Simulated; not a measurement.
# CH5B2N: single points with varied inputs

How do the results and run time of CH5B2N respond when the settings are drawn wide?

Program: an electronic-structure code, Gaussian basis. Level of theory: the settings change from run to run. These are calculated values, not measurements.

1 further run of the same task is left out (it didn't finish).

**1. The molecule**

An earlier PBE0-D4 in a triple-zeta def2 set relaxation fixed the geometry.

SMILES `NB1BC1`, 9 atoms, charge 0, spin multiplicity 1.

Atoms are counted from 1 here; the program's logs count them from 0.

Bond lengths: N1–B2 1.379 Å, N1–H5 1.006 Å, N1–H6 1.006 Å, B2–B3 1.555 Å, B2–C4 1.674 Å, B3–C4 1.497 Å, B3–H7 1.186 Å, C4–H8 1.096 Å, C4–H9 1.089 Å. Angles: B2–N1–H5 121.6°, B2–N1–H6 124.3°, H5–N1–H6 114.0°, N1–B2–B3 172.1°, N1–B2–C4 131.3°, B3–B2–C4 55.1°, B2–B3–C4 66.5°, B2–B3–H7 148.0°, C4–B3–H7 129.1°, B2–C4–B3 58.4°, B2–C4–H8 83.6°, B2–C4–H9 146.9°, B3–C4–H8 126.4°, B3–C4–H9 122.9°, H8–C4–H9 109.7°.

**2. wB97X-V/def2-TZVP**

Options: atoms shaken by 0.08 Å.

in.yaml reads:

```yaml
crystal:
  periodic: [false, false, false]
  atoms:
    - {symbol: N, position_ang: [-0.592550, 1.251534, -0.964637]}
    - {symbol: B, position_ang: [0.160067, 0.180012, -0.478317]}
    - {symbol: B, position_ang: [1.314265, -0.781541, 0.145078]}
    - {symbol: C, position_ang: [-0.003876, -0.827509, 0.981264]}
    - {symbol: H, position_ang: [-0.573203, 1.567691, -1.771724]}
    - {symbol: H, position_ang: [-1.509989, 1.614217, -0.520743]}
    - {symbol: H, position_ang: [2.514436, -0.956316, 0.309367]}
    - {symbol: H, position_ang: [-1.099245, -0.857853, 0.547988]}
    - {symbol: H, position_ang: [-0.030046, -1.081034, 1.982610]}
basis:
  gaussian: {orbitals: def2-TZVP}
hamiltonian: {xc: {name: wB97X-V}}
output: {forces: true}
```

Command:

```console
> dft run in.yaml --threads 2 --pin off --events-out ev --progress --plain --max-ram 4352MiB
```

Standard output:

```text
Functional definition: wB97X-V
  name "wB97X-V"
  cite "Mardirossian & Head-Gordon, Phys. Chem. Chem. Phys. 16, 9904 (2014) doi:10.1039/C3CP54374A"
  cite "Becke, J. Chem. Phys. 107, 8554 (1997) doi:10.1063/1.475007"
  cite "Vydrov & Van Voorhis, J. Chem. Phys. 133, 244103 (2010) doi:10.1063/1.3521275"
  parameter omega = 0.3/bohr
  parameter cx = 0.167
  parameter cx1 = 0.603
  parameter cx2 = 1.194
  parameter css0 = 0.556
  parameter css1 = -0.257
  parameter cos0 = 1.219
  parameter cos1 = -1.850
  parameter b = 6.0
  parameter c = 0.01
  exchange = spin_sum(e_x_unif_sr(omega)*poly(b97_u_x, 1 - cx, cx1, cx2)) + cx*exact_x_sr(omega) + exact_x_lr(omega)
  correlation = spin_sum(e_c_pw_same_spin*poly(b97_u_same, css0, css1))
      + integral(e_c_pw_opposite_spin*poly(b97_u_opposite, cos0, cos1)) + vv10(b, c)
893 factors; their error is unknown
266 factors; integrals over basis functions are off by at most 1.6e-5 eV
mean field evaluation 1: about -3952.8974 eV, gradient 5.4e1 eV
mean field evaluation 2: about -3955.1169 eV, gradient 4.4e1 eV
mean field evaluation 4: about -3959.0084 eV, gradient 1.5e0 eV
mean field evaluation 8: about -3959.0213 eV, gradient 1.8e-1 eV
mean field evaluation 16: about -3959.0111 eV, gradient 3.4e-4 eV
mean field -3959.01110596 eV, -145.4909746299 hartree, gradient 4.5e-5 eV, S^2 0.000000; 0 other end points of the search recorded, 0 dependent functions left out
the calculation of the forces begins
reference -3959.01110394 eV, -145.4909745556 hartree; 14, 14 occupied and 140, 140 virtual orbitals, 893 factors
Total energy: -3959.01110394 eV, -145.4909745556 hartree
Atom 0 at    -0.592550     1.251534    -0.964637 Å, force    -3.259230    -3.122190    10.340669 eV/Å
Atom 1 at     0.160067     0.180012    -0.478317 Å, force     1.248271     0.007937     1.558258 eV/Å
Atom 2 at     1.314265    -0.781541     0.145078 Å, force    -2.212304     0.410524    -0.216359 eV/Å
Atom 3 at    -0.003876    -0.827509     0.981264 Å, force     0.213506     0.395047    -4.253773 eV/Å
Atom 4 at    -0.573203     1.567691    -1.771724 Å, force     0.839425     3.420320    -9.829984 eV/Å
Atom 5 at    -1.509989     1.614217    -0.520743 Å, force     2.359987    -1.059372    -0.507105 eV/Å
Atom 6 at     2.514436    -0.956316     0.309367 Å, force    -0.951884     0.094827     0.193452 eV/Å
Atom 7 at    -1.099245    -0.857853     0.547988 Å, force     1.937433     0.009468     0.486552 eV/Å
Atom 8 at    -0.030046    -1.081034     1.982610 Å, force    -0.175204    -0.156561     2.228290 eV/Å
Dipole moment:    -0.552703     0.347079    -0.146016 e Å
```

It took 8 s on 2 threads of Arm Neoverse V1, shared host.

Largest force 11.283 eV/Å, dipole 3.21 D.

**3. revPBE/ANO-RCC-VTZP**

Set apart from the defaults: D4 dispersion, relativity set to scalar.

in.yaml reads:

```yaml
crystal:
  periodic: [false, false, false]
  atoms:
    - {symbol: N, position_ang: [-0.627929, 1.206955, -0.938359]}
    - {symbol: B, position_ang: [0.209854, 0.263622, -0.380906]}
    - {symbol: B, position_ang: [1.229501, -0.828307, 0.050071]}
    - {symbol: C, position_ang: [-0.042610, -0.855557, 0.837856]}
    - {symbol: H, position_ang: [-0.479522, 1.560402, -1.867970]}
    - {symbol: H, position_ang: [-1.402082, 1.632306, -0.456883]}
    - {symbol: H, position_ang: [2.331142, -1.092630, 0.399919]}
    - {symbol: H, position_ang: [-1.059179, -0.887115, 0.429698]}
    - {symbol: H, position_ang: [-0.070575, -1.045877, 1.909473]}
basis:
  gaussian: {orbitals: ANO-RCC-VTZP}
hamiltonian: {xc: {name: revPBE}, dispersion: d4, pseudopotentials: {relativity: scalar}}
```

The command is unchanged.

Standard output:

```text
Functional definition: revPBE
  name "revPBE"
  cite "Zhang & Yang, Phys. Rev. Lett. 80, 890 (1998) doi:10.1103/PhysRevLett.80.890"
  cite "Perdew, Burke & Ernzerhof, Phys. Rev. Lett. 77, 3865 (1996) doi:10.1103/PhysRevLett.77.3865"
  parameter kappa = 1.245
  parameter beta = 0.06672455060314922
  exchange = pbe_x(kappa = kappa, mu = beta*pi^2/3)
  correlation = pbe_c(beta = beta)
1275 factors; their error is unknown
mean field evaluation 1: about -3948.1720 eV, gradient 8.1e1 eV
mean field evaluation 2: about -3920.8070 eV, gradient 1.2e2 eV
mean field evaluation 4: about -3961.8267 eV, gradient 1.2e1 eV
mean field evaluation 8: about -3962.2651 eV, gradient 2.7e-1 eV
mean field evaluation 16: about -3962.2423 eV, gradient 3.0e-4 eV
mean field -3962.24228275 eV, -145.6097181868 hartree, gradient 5.4e-5 eV, S^2 0.000000; 0 other end points of the search recorded, 0 dependent functions left out
reference -3962.24237013 eV, -145.6097213978 hartree; 14, 14 occupied and 176, 176 virtual orbitals, 1275 factors
Total energy: -3962.68878087 eV, -145.6261266899 hartree
Relativity: scalar
```

It took 4 s on 2 threads of Arm Neoverse V1, shared host.

**4. RPBE/6-31G***

Options: finite nuclei, high accuracy, the search for lower states set to light.

Edit in.yaml of step 3 so:

```diff
@@ -13,3 +13,6 @@
 basis:
-  gaussian: {orbitals: ANO-RCC-VTZP}
-hamiltonian: {xc: {name: revPBE}, dispersion: d4, pseudopotentials: {relativity: scalar}}
+  gaussian: {orbitals: "6-31G*", nuclear_model: gaussian}
+hamiltonian: {xc: {name: RPBE}}
+accuracy: high
+scf: {lower_state_search: light}
+output: {forces: true}
```

Same command.

Standard output:

```text
Functional definition: RPBE
  name "RPBE"
  cite "Hammer, Hansen & Nørskov, Phys. Rev. B 59, 7413 (1999) doi:10.1103/PhysRevB.59.7413"
  cite "Perdew, Burke & Ernzerhof, Phys. Rev. Lett. 77, 3865 (1996) doi:10.1103/PhysRevLett.77.3865"
  parameter kappa = 0.804
  parameter beta = 0.06672455060314922
  exchange = rpbe_x(kappa = kappa, mu = beta*pi^2/3)
  correlation = pbe_c(beta = beta)
1631 factors; integrals over basis functions are off by at most 3.0e-9 eV
mean field evaluation 1: about -3950.4628 eV, gradient 6.5e1 eV
mean field evaluation 2: about -3936.7594 eV, gradient 9.6e1 eV
mean field evaluation 4: about -3960.0244 eV, gradient 5.3e0 eV
mean field evaluation 8: about -3960.1068 eV, gradient 1.4e-1 eV
mean field evaluation 16: about -3960.1069 eV, gradient 3.7e-6 eV
mean field -3960.10688753 eV, -145.5312438597 hartree, gradient 1.1e-8 eV, S^2 0.000000; 0 other end points of the search recorded, 0 dependent functions left out
the calculation of the forces begins
reference -3960.10689007 eV, -145.5312439533 hartree; 14, 14 occupied and 56, 56 virtual orbitals, 1631 factors
Total energy: -3960.10689007 eV, -145.5312439533 hartree
Atom 0 at    -0.627929     1.206955    -0.938359 Å, force    -0.176456     0.106398    -0.048590 eV/Å
Atom 1 at     0.209854     0.263622    -0.380906 Å, force     0.455238    -0.024662    -0.072119 eV/Å
Atom 2 at     1.229501    -0.828307     0.050071 Å, force     0.511780    -0.220849    -0.360227 eV/Å
Atom 3 at    -0.042610    -0.855557     0.837856 Å, force    -0.257268    -0.183382     0.240089 eV/Å
Atom 4 at    -0.479522     1.560402    -1.867970 Å, force     0.061222     0.213041    -0.538756 eV/Å
Atom 5 at    -1.402082     1.632306    -0.456883 Å, force    -0.479119     0.306908     0.247980 eV/Å
Atom 6 at     2.331142    -1.092630     0.399919 Å, force     0.302660    -0.058823     0.117214 eV/Å
Atom 7 at    -1.059179    -0.887115     0.429698 Å, force    -0.354226    -0.063232    -0.037258 eV/Å
Atom 8 at    -0.070575    -1.045877     1.909473 Å, force    -0.063832    -0.075399     0.451666 eV/Å
Dipole moment:    -0.544820     0.390768    -0.103164 e Å
```

Run time: 3.2 s. Hardware: 2 threads of Arm Neoverse V1, shared host.

Largest force 0.664 eV/Å, dipole 3.26 D.

**5. B2GP-PLYP/6-31++G****

Options: charge +1, multiplicity 2, atoms shaken by 0.03 Å.

in.yaml reads:

```yaml
crystal:
  periodic: [false, false, false]
  atoms:
    - {symbol: N, position_ang: [-0.643275, 1.141001, -0.965851]}
    - {symbol: B, position_ang: [0.196536, 0.265375, -0.362296]}
    - {symbol: B, position_ang: [1.268435, -0.734826, 0.074667]}
    - {symbol: C, position_ang: [-0.082338, -0.842471, 0.809970]}
    - {symbol: H, position_ang: [-0.515712, 1.568528, -1.817198]}
    - {symbol: H, position_ang: [-1.421972, 1.637252, -0.425140]}
    - {symbol: H, position_ang: [2.354216, -1.151110, 0.440313]}
    - {symbol: H, position_ang: [-1.038354, -0.799370, 0.441538]}
    - {symbol: H, position_ang: [-0.121304, -1.078725, 1.946989]}
basis:
  gaussian: {orbitals: "6-31++G**"}
total_charge: 1
magnetization: {spin_polarized: true, initial_magnetization: 1}
hamiltonian: {xc: {name: B2GP-PLYP}}
```

Same command.

Standard output:

```text
Functional definition: B2GP-PLYP
  name "B2GP-PLYP"
  cite "Karton, Tarnopolsky, Lamère, Schatz & Martin, J. Phys. Chem. A 112, 12868 (2008) doi:10.1021/jp801805p"
  cite "Becke, Phys. Rev. A 38, 3098 (1988) doi:10.1103/PhysRevA.38.3098"
  cite "Lee, Yang & Parr, Phys. Rev. B 37, 785 (1988) doi:10.1103/PhysRevB.37.785"
  parameter a = 0.65
  parameter c = 0.36
  exchange = (1 - a)*b88_x + a*exact_x
  correlation = (1 - c)*lyp_c + c*(mp2_os + mp2_ss)
958 factors; integrals over basis functions are off by at most 1.1e-3 eV
mean field evaluation 1: about -3929.4047 eV, gradient 4.9e1 eV
mean field evaluation 2: about -3929.4761 eV, gradient 4.9e1 eV
mean field evaluation 4: about -3939.9107 eV, gradient 3.9e0 eV
mean field evaluation 8: about -3940.0503 eV, gradient 5.9e-1 eV
mean field evaluation 16: about -3940.0940 eV, gradient 1.5e-1 eV
mean field evaluation 32: about -3940.0985 eV, gradient 1.0e-4 eV
mean field -3940.09846145 eV, -144.7959477638 hartree, gradient 5.3e-6 eV, S^2 0.788457; 2 other end points of the search recorded, 0 dependent functions left out
4 core orbitals not correlated: weight in the atoms' cores, before any rotation towards them, 1.000 or more for the frozen orbitals, at most 0.000 for the correlated occupied ones
reference -3940.09859802 eV, -144.7959527826 hartree; 10, 9 occupied and 92, 93 virtual orbitals, 958 factors
second order -14.19206032 eV of doubles, -0.00000000 eV of singles
Total energy: -3945.20773974 eV, -144.9837102775 hartree
```

It took 7 s on 2 threads of Arm Neoverse V1, shared host.

⟨S²⟩ 0.788.

**6. rPW86-PBE/x2c-TZVPPall**

Options: unrestricted orbitals, D3(BJ) with three-body dispersion, the search for lower states set to off.

in.yaml reads:

```yaml
crystal:
  periodic: [false, false, false]
  atoms:
    - {symbol: N, position_ang: [-0.627929, 1.206955, -0.938359]}
    - {symbol: B, position_ang: [0.209854, 0.263622, -0.380906]}
    - {symbol: B, position_ang: [1.229501, -0.828307, 0.050071]}
    - {symbol: C, position_ang: [-0.042610, -0.855557, 0.837856]}
    - {symbol: H, position_ang: [-0.479522, 1.560402, -1.867970]}
    - {symbol: H, position_ang: [-1.402082, 1.632306, -0.456883]}
    - {symbol: H, position_ang: [2.331142, -1.092630, 0.399919]}
    - {symbol: H, position_ang: [-1.059179, -0.887115, 0.429698]}
    - {symbol: H, position_ang: [-0.070575, -1.045877, 1.909473]}
basis:
  gaussian: {orbitals: x2c-TZVPPall}
magnetization: {spin_polarized: true, initial_magnetization: 0}
hamiltonian: {xc: {name: rPW86-PBE}, dispersion: d3bjatm}
scf: {lower_state_search: off}
output: {forces: true}
```

Same command.

Standard output:

```text
Functional definition: rPW86-PBE
  name "rPW86-PBE"
  cite "Murray, Lee & Langreth, J. Chem. Theory Comput. 5, 2754 (2009) doi:10.1021/ct900365q"
  cite "Perdew, Burke & Ernzerhof, Phys. Rev. Lett. 77, 3865 (1996) doi:10.1103/PhysRevLett.77.3865"
  parent pbe
  exchange = rpw86_x
  correlation = pbe_c
these checks for a lower state are left out or cut short: stability, starts, cluster_reference, orbital_swaps, neighbouring_geometries, increment
970 factors; their error is unknown
mean field evaluation 1: about -3955.6324 eV, gradient 6.3e1 eV
mean field evaluation 2: about -3922.8990 eV, gradient 9.5e1 eV
mean field evaluation 4: about -3971.9995 eV, gradient 1.0e1 eV
mean field evaluation 8: about -3972.6295 eV, gradient 2.4e-1 eV
mean field evaluation 16: about -3972.6140 eV, gradient 3.1e-4 eV
mean field -3972.61401594 eV, -145.9908723515 hartree, gradient 5.6e-6 eV, S^2 0.000000; 0 other end points of the search recorded, 0 dependent functions left out
the calculation of the forces begins
reference -3972.61412436 eV, -145.9908763357 hartree; 14, 14 occupied and 180, 180 virtual orbitals, 970 factors
Total energy: -3972.75322016 eV, -145.9959880122 hartree
Relativity: scalar
Atom 0 at    -0.627929     1.206955    -0.938359 Å, force    -0.014488     0.016036    -0.017102 eV/Å
Atom 1 at     0.209854     0.263622    -0.380906 Å, force     0.334912    -0.107201    -0.037619 eV/Å
Atom 2 at     1.229501    -0.828307     0.050071 Å, force     0.177450     0.050982    -0.096756 eV/Å
Atom 3 at    -0.042610    -0.855557     0.837856 Å, force    -0.173209    -0.128867     0.107271 eV/Å
Atom 4 at    -0.479522     1.560402    -1.867970 Å, force     0.009055     0.107303    -0.228517 eV/Å
Atom 5 at    -1.402082     1.632306    -0.456883 Å, force    -0.217239     0.132630     0.099497 eV/Å
Atom 6 at     2.331142    -1.092630     0.399919 Å, force    -0.019305    -0.002378    -0.005162 eV/Å
Atom 7 at    -1.059179    -0.887115     0.429698 Å, force    -0.085780    -0.043660     0.059660 eV/Å
Atom 8 at    -0.070575    -1.045877     1.909473 Å, force    -0.011396    -0.024845     0.118728 eV/Å
Dipole moment:    -0.502884     0.371839    -0.087821 e Å
Checks for a lower state left out: stability, starts, cluster_reference, orbital_swaps, neighbouring_geometries, increment
```

Wall time 7.5 s (2 threads of Arm Neoverse V1, shared host).

Largest force 0.354 eV/Å, dipole 3.03 D, ⟨S²⟩ 0.000.

**7. RPBE/x2c-TZVPPall**

Options: coordinates scaled by 1.05, density fitting with def2-universal-jkfit.

in.yaml reads:

```yaml
crystal:
  periodic: [false, false, false]
  atoms:
    - {symbol: N, position_ang: [-0.659325, 1.267303, -0.985277]}
    - {symbol: B, position_ang: [0.220347, 0.276803, -0.399951]}
    - {symbol: B, position_ang: [1.290976, -0.869722, 0.052575]}
    - {symbol: C, position_ang: [-0.044740, -0.898334, 0.879749]}
    - {symbol: H, position_ang: [-0.503498, 1.638422, -1.961369]}
    - {symbol: H, position_ang: [-1.472186, 1.713921, -0.479727]}
    - {symbol: H, position_ang: [2.447699, -1.147262, 0.419915]}
    - {symbol: H, position_ang: [-1.112138, -0.931471, 0.451182]}
    - {symbol: H, position_ang: [-0.074104, -1.098171, 2.004947]}
basis:
  gaussian: {orbitals: x2c-TZVPPall, fitting: {mean_field: def2-universal-jkfit}}
hamiltonian: {xc: {name: RPBE}}
output: {forces: true}
```

Same command.

Standard output:

```text
Functional definition: RPBE
  name "RPBE"
  cite "Hammer, Hansen & Nørskov, Phys. Rev. B 59, 7413 (1999) doi:10.1103/PhysRevB.59.7413"
  cite "Perdew, Burke & Ernzerhof, Phys. Rev. Lett. 77, 3865 (1996) doi:10.1103/PhysRevLett.77.3865"
  parameter kappa = 0.804
  parameter beta = 0.06672455060314922
  exchange = rpbe_x(kappa = kappa, mu = beta*pi^2/3)
  correlation = pbe_c(beta = beta)
392 factors; integrals over basis functions are off by at most 1.0e0 eV
mean field evaluation 1: about -3949.5782 eV, gradient 7.8e1 eV
mean field evaluation 2: about -3918.6310 eV, gradient 1.2e2 eV
mean field evaluation 4: about -3962.6126 eV, gradient 1.4e1 eV
mean field evaluation 8: about -3963.2848 eV, gradient 1.4e-1 eV
mean field evaluation 16: about -3963.2839 eV, gradient 1.2e-5 eV
mean field -3963.28385483 eV, -145.6479952547 hartree, gradient 1.2e-5 eV, S^2 0.000000; 0 other end points of the search recorded, 0 dependent functions left out
the calculation of the forces begins
reference -3963.28389741 eV, -145.6479968195 hartree; 14, 14 occupied and 180, 180 virtual orbitals, 392 factors
Total energy: -3963.28389741 eV, -145.6479968195 hartree
Relativity: scalar
Atom 0 at    -0.659325     1.267303    -0.985277 Å, force     0.227938    -0.204089     0.144807 eV/Å
Atom 1 at     0.220347     0.276803    -0.399951 Å, force    -0.316694     0.249909    -0.111512 eV/Å
Atom 2 at     1.290976    -0.869722     0.052575 Å, force    -1.101962     0.620011     0.606088 eV/Å
Atom 3 at    -0.044740    -0.898334     0.879749 Å, force     0.013420     0.072412    -0.262152 eV/Å
Atom 4 at    -0.503498     1.638422    -1.961369 Å, force    -0.256180    -0.586053     1.511119 eV/Å
Atom 5 at    -1.472186     1.713921    -0.479727 Å, force     1.247068    -0.667725    -0.782698 eV/Å
Atom 6 at     2.447699    -1.147262     0.419915 Å, force    -1.006992     0.265156    -0.317663 eV/Å
Atom 7 at    -1.112138    -0.931471     0.451182 Å, force     1.205310    -0.014909     0.471234 eV/Å
Atom 8 at    -0.074104    -1.098171     2.004947 Å, force    -0.011907     0.265289    -1.259223 eV/Å
Dipole moment:    -0.483436     0.374669    -0.101775 e Å
```

Wall time 2.3 s (2 threads of Arm Neoverse V1, shared host).

Largest force 1.641 eV/Å, dipole 2.98 D.

**8. wB97/cc-pVDZ**

This run has unrestricted orbitals, atoms shaken by 0.03 Å, a grid of angular degree 11, finite nuclei.

in.yaml reads:

```yaml
crystal:
  periodic: [false, false, false]
  atoms:
    - {symbol: N, position_ang: [-0.677688, 1.194772, -0.991898]}
    - {symbol: B, position_ang: [0.193010, 0.295389, -0.414709]}
    - {symbol: B, position_ang: [1.227060, -0.816108, 0.047860]}
    - {symbol: C, position_ang: [-0.002275, -0.855172, 0.909235]}
    - {symbol: H, position_ang: [-0.490604, 1.532593, -1.844112]}
    - {symbol: H, position_ang: [-1.391439, 1.617730, -0.483878]}
    - {symbol: H, position_ang: [2.335282, -1.079647, 0.383711]}
    - {symbol: H, position_ang: [-1.046254, -0.897628, 0.396772]}
    - {symbol: H, position_ang: [-0.086166, -0.984933, 1.913440]}
basis:
  gaussian: {orbitals: cc-pVDZ, final_grid: {core_spheres: 5, valence_spheres: 4, degree: 11}, nuclear_model: gaussian}
magnetization: {spin_polarized: true, initial_magnetization: 0}
hamiltonian: {xc: {name: wB97}}
output: {forces: true}
```

The command is unchanged.

Standard output:

```text
Functional definition: wB97
  name "wB97"
  cite "Chai & Head-Gordon, J. Chem. Phys. 128, 084106 (2008) doi:10.1063/1.2834918"
  cite "Becke, J. Chem. Phys. 107, 8554 (1997) doi:10.1063/1.475007"
  parameter omega = 0.4/bohr
  parameter cx1 = 1.13116
  parameter cx2 = -2.74915
  parameter cx3 = 12.0900
  parameter cx4 = -5.71642
  parameter css1 = -2.55352
  parameter css2 = 11.8926
  parameter css3 = -26.9452
  parameter css4 = 17.0927
  parameter cos1 = 3.99051
  parameter cos2 = -17.0066
  parameter cos3 = 1.07292
  parameter cos4 = 8.88211
  # The coefficients of nought are those of the uniform gas.
  exchange = spin_sum(e_x_unif_sr(omega)*poly(b97_u_x, 1, cx1, cx2, cx3, cx4)) + exact_x_lr(omega)
  correlation = spin_sum(e_c_pw_same_spin*poly(b97_u_same, 1, css1, css2, css3, css4))
      + integral(e_c_pw_opposite_spin*poly(b97_u_opposite, 1, cos1, cos2, cos3, cos4))
976 factors; their error is unknown
346 factors; integrals over basis functions are off by at most 2.3e-5 eV
mean field evaluation 1: about -3954.8698 eV, gradient 2.9e1 eV
mean field evaluation 2: about -3957.0047 eV, gradient 2.1e1 eV
mean field evaluation 4: about -3958.8625 eV, gradient 8.7e-1 eV
mean field evaluation 8: about -3958.8945 eV, gradient 3.1e-2 eV
mean field evaluation 16: about -3958.8471 eV, gradient 6.7e-5 eV
mean field -3958.84707481 eV, -145.4849465964 hartree, gradient 6.7e-5 eV, S^2 0.000000; 0 other end points of the search recorded, 0 dependent functions left out
the calculation of the forces begins
reference -3958.84706999 eV, -145.4849464191 hartree; 14, 14 occupied and 67, 67 virtual orbitals, 976 factors
Total energy: -3958.84706999 eV, -145.4849464191 hartree
Atom 0 at    -0.677688     1.194772    -0.991898 Å, force     0.638342    -2.393132     3.184362 eV/Å
Atom 1 at     0.193010     0.295389    -0.414709 Å, force     0.190163    -1.055420     0.811326 eV/Å
Atom 2 at     1.227060    -0.816108     0.047860 Å, force    -0.180030     0.058182     0.226800 eV/Å
Atom 3 at    -0.002275    -0.855172     0.909235 Å, force    -1.385674     0.901864    -5.056172 eV/Å
Atom 4 at    -0.490604     1.532593    -1.844112 Å, force     0.709086     1.755236    -4.309378 eV/Å
Atom 5 at    -1.391439     1.617730    -0.483878 Å, force    -1.565990     1.061171     0.939631 eV/Å
Atom 6 at     2.335282    -1.079647     0.383711 Å, force     0.375100     0.054167    -0.058304 eV/Å
Atom 7 at    -1.046254    -0.897628     0.396772 Å, force     1.397047     0.092338     0.796430 eV/Å
Atom 8 at    -0.086166    -0.984933     1.913440 Å, force    -0.178043    -0.474406     3.465305 eV/Å
Dipole moment:    -0.505207     0.450974    -0.125438 e Å
```

It took 1.4 s on 2 threads of Arm Neoverse V1, shared host.

Largest force 5.320 eV/Å, dipole 3.31 D, ⟨S²⟩ 0.000.

(Part 1 of 2 ends here.)
